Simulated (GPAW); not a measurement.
Input of a GPAW 26.7.0 run:

Contents of run.py:

```python
from ase import Atoms
from ase.filters import FrechetCellFilter
from ase.io import write
from ase.optimize import BFGS
from ase.units import GPa
from gpaw import GPAW, PW, setup_paths

setup_paths.insert(0, '.')

atoms = Atoms(['W', 'W', 'W', 'N', 'N', 'N', 'N'],
              cell=[[4.122, 0.0, 0.0],
                    [0.0, 4.122, 0.0],
                    [0.0, 0.0, 4.122]],
              scaled_positions=[[0.5, 0.0, 0.5],
                                [0.0, 0.5, 0.5],
                                [0.5, 0.5, 0.0],
                                [0.0, 0.0, 0.5],
                                [0.0, 0.5, 0.0],
                                [0.5, 0.0, 0.0],
                                [0.5, 0.5, 0.5]],
              pbc=True)

calc = GPAW(mode=PW(800),
            xc='PBEsol',
            kpts={'size': (5, 5, 5), 'gamma': True},
            occupations={'name': 'fermi-dirac', 'width': 0.05},
            nbands=55,
            convergence={'density': 1e-05, 'forces': 0.0001},
            maxiter=150,
            txt='gpaw.txt')
atoms.calc = calc
opt = BFGS(FrechetCellFilter(atoms, scalar_pressure=2 * GPa), trajectory='relax.traj', logfile='-')
done = opt.run(fmax=0.02, steps=60)
calc.write('gs.gpw')
write('result.traj', atoms)
print('Converged:', done)
print('Cell:', atoms.cell.cellpar().round(4))
print('Volume:', round(atoms.get_volume(), 4))
print(atoms.get_scaled_positions().round(5))
```

Potentials or basis: PAW data sets generated in the run's folder for this functional, pw.

Run with:

```bash
$ gpaw-setup -f PBEsol N W
$ OMP_NUM_THREADS=1 python run.py
```

**Question.** Predict the relaxed volume.

**Answer.** 10.32 Å³/atom.

**Question.** Estimate the space group after relaxing (to 0.05 Å).

**Answer.** Pm-3m (No. 221).

Final structure:
```xyz
7
Lattice="4.1654 0.0000 0.0000 0.0000 4.1654 0.0000 0.0000 0.0000 4.1654" Properties=species:S:1:pos:R:3 pbc="T T T"
W     2.0827    0.0000    2.0827
W     0.0000    2.0827    2.0827
W     2.0827    2.0827    0.0000
N     0.0000    0.0000    2.0827
N     0.0000    2.0827    0.0000
N     2.0827    0.0000    0.0000
N     2.0827    2.0827    2.0827
```

Caveat: the real-space grid changes only in steps as the cell moves. The run has no spin-orbit coupling, so splittings on W are missing.

The PBEsol cell relaxation behind this (7 atoms in its input) took 2.3 min of wall time on one thread of Arm Neoverse V2. The host was shared, so the time is rough.
